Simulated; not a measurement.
# RuRh: the cost of one run

Program: an electronic-structure code. Level of theory: DFT PBE, scalar-relativistic, plane waves, PAW. These are calculated values, not measurements.

## 1. The starting structure

Symmetry: P-6m2, No. 187, hexagonal system. The conventional cell has a = 2.709 Å, b = 2.709 Å, c = 4.298 Å, α = 90.00°, β = 90.00°, γ = 120.00°. Around Ru (site symmetry -6m2) lie 6 Rh at 2.66 Å and 6 Ru at 2.71 Å. Rh (site symmetry -6m2) is surrounded by 6 Ru at 2.66 Å and 6 Rh at 2.71 Å.

Structure file:

```cif
data_structure
_symmetry_space_group_name_H-M 'P-6m2'
_symmetry_Int_Tables_number 187
_cell_length_a 2.7094
_cell_length_b 2.7094
_cell_length_c 4.2984
_cell_angle_alpha 90.000
_cell_angle_beta 90.000
_cell_angle_gamma 120.000
_cell_volume 27.33
loop_
_atom_site_label
_atom_site_type_symbol
_atom_site_symmetry_multiplicity
_atom_site_Wyckoff_symbol
_atom_site_fract_x
_atom_site_fract_y
_atom_site_fract_z
_atom_site_occupancy
Ru1 Ru 1 b 0.00000 0.00000 0.50000 1
Rh1 Rh 1 e 0.66667 0.33333 0.00000 1
```

The structure comes from the Materials Project (structure only).

## 2. Ground state at the listed geometry

File input.yaml:

```yaml
crystal:
  lattice:
    - [2.7094150211, 0.0, 0.0]
    - [-1.3547075106, 2.3464222377, 0.0]
    - [0.0, 0.0, 4.2983681]
  atoms:
    - { symbol: Ru, position: [0.0, 0.0, 0.5] }
    - { symbol: Rh, position: [0.66666667, 0.33333333, 0.0] }
basis:
  ecutwfc: 420
  fft_grid_basis: typed
kpoints:
  mp_grid: { grid: [15, 15, 8] }
hamiltonian:
  xc: pbe
  pseudopotentials: { kind: paw }
scf:
  occupations: { method: gaussian, width: 0.05 }
output:
  forces: true
  stress: true
  eigenvalues: true
  bader: true
  write_density: true
  volumetric_format: npy
  elf: true
```

Started as:

```
> dft run input.yaml --threads 1 --pin off --max-ram 2560MiB --backend cpu --events-out ev --progress --plain --runs-dir out
```

What time and memory should one allow on 1 thread of Arm Neoverse N1, shared host?

About 28 s, with a peak of 0.37 GiB.
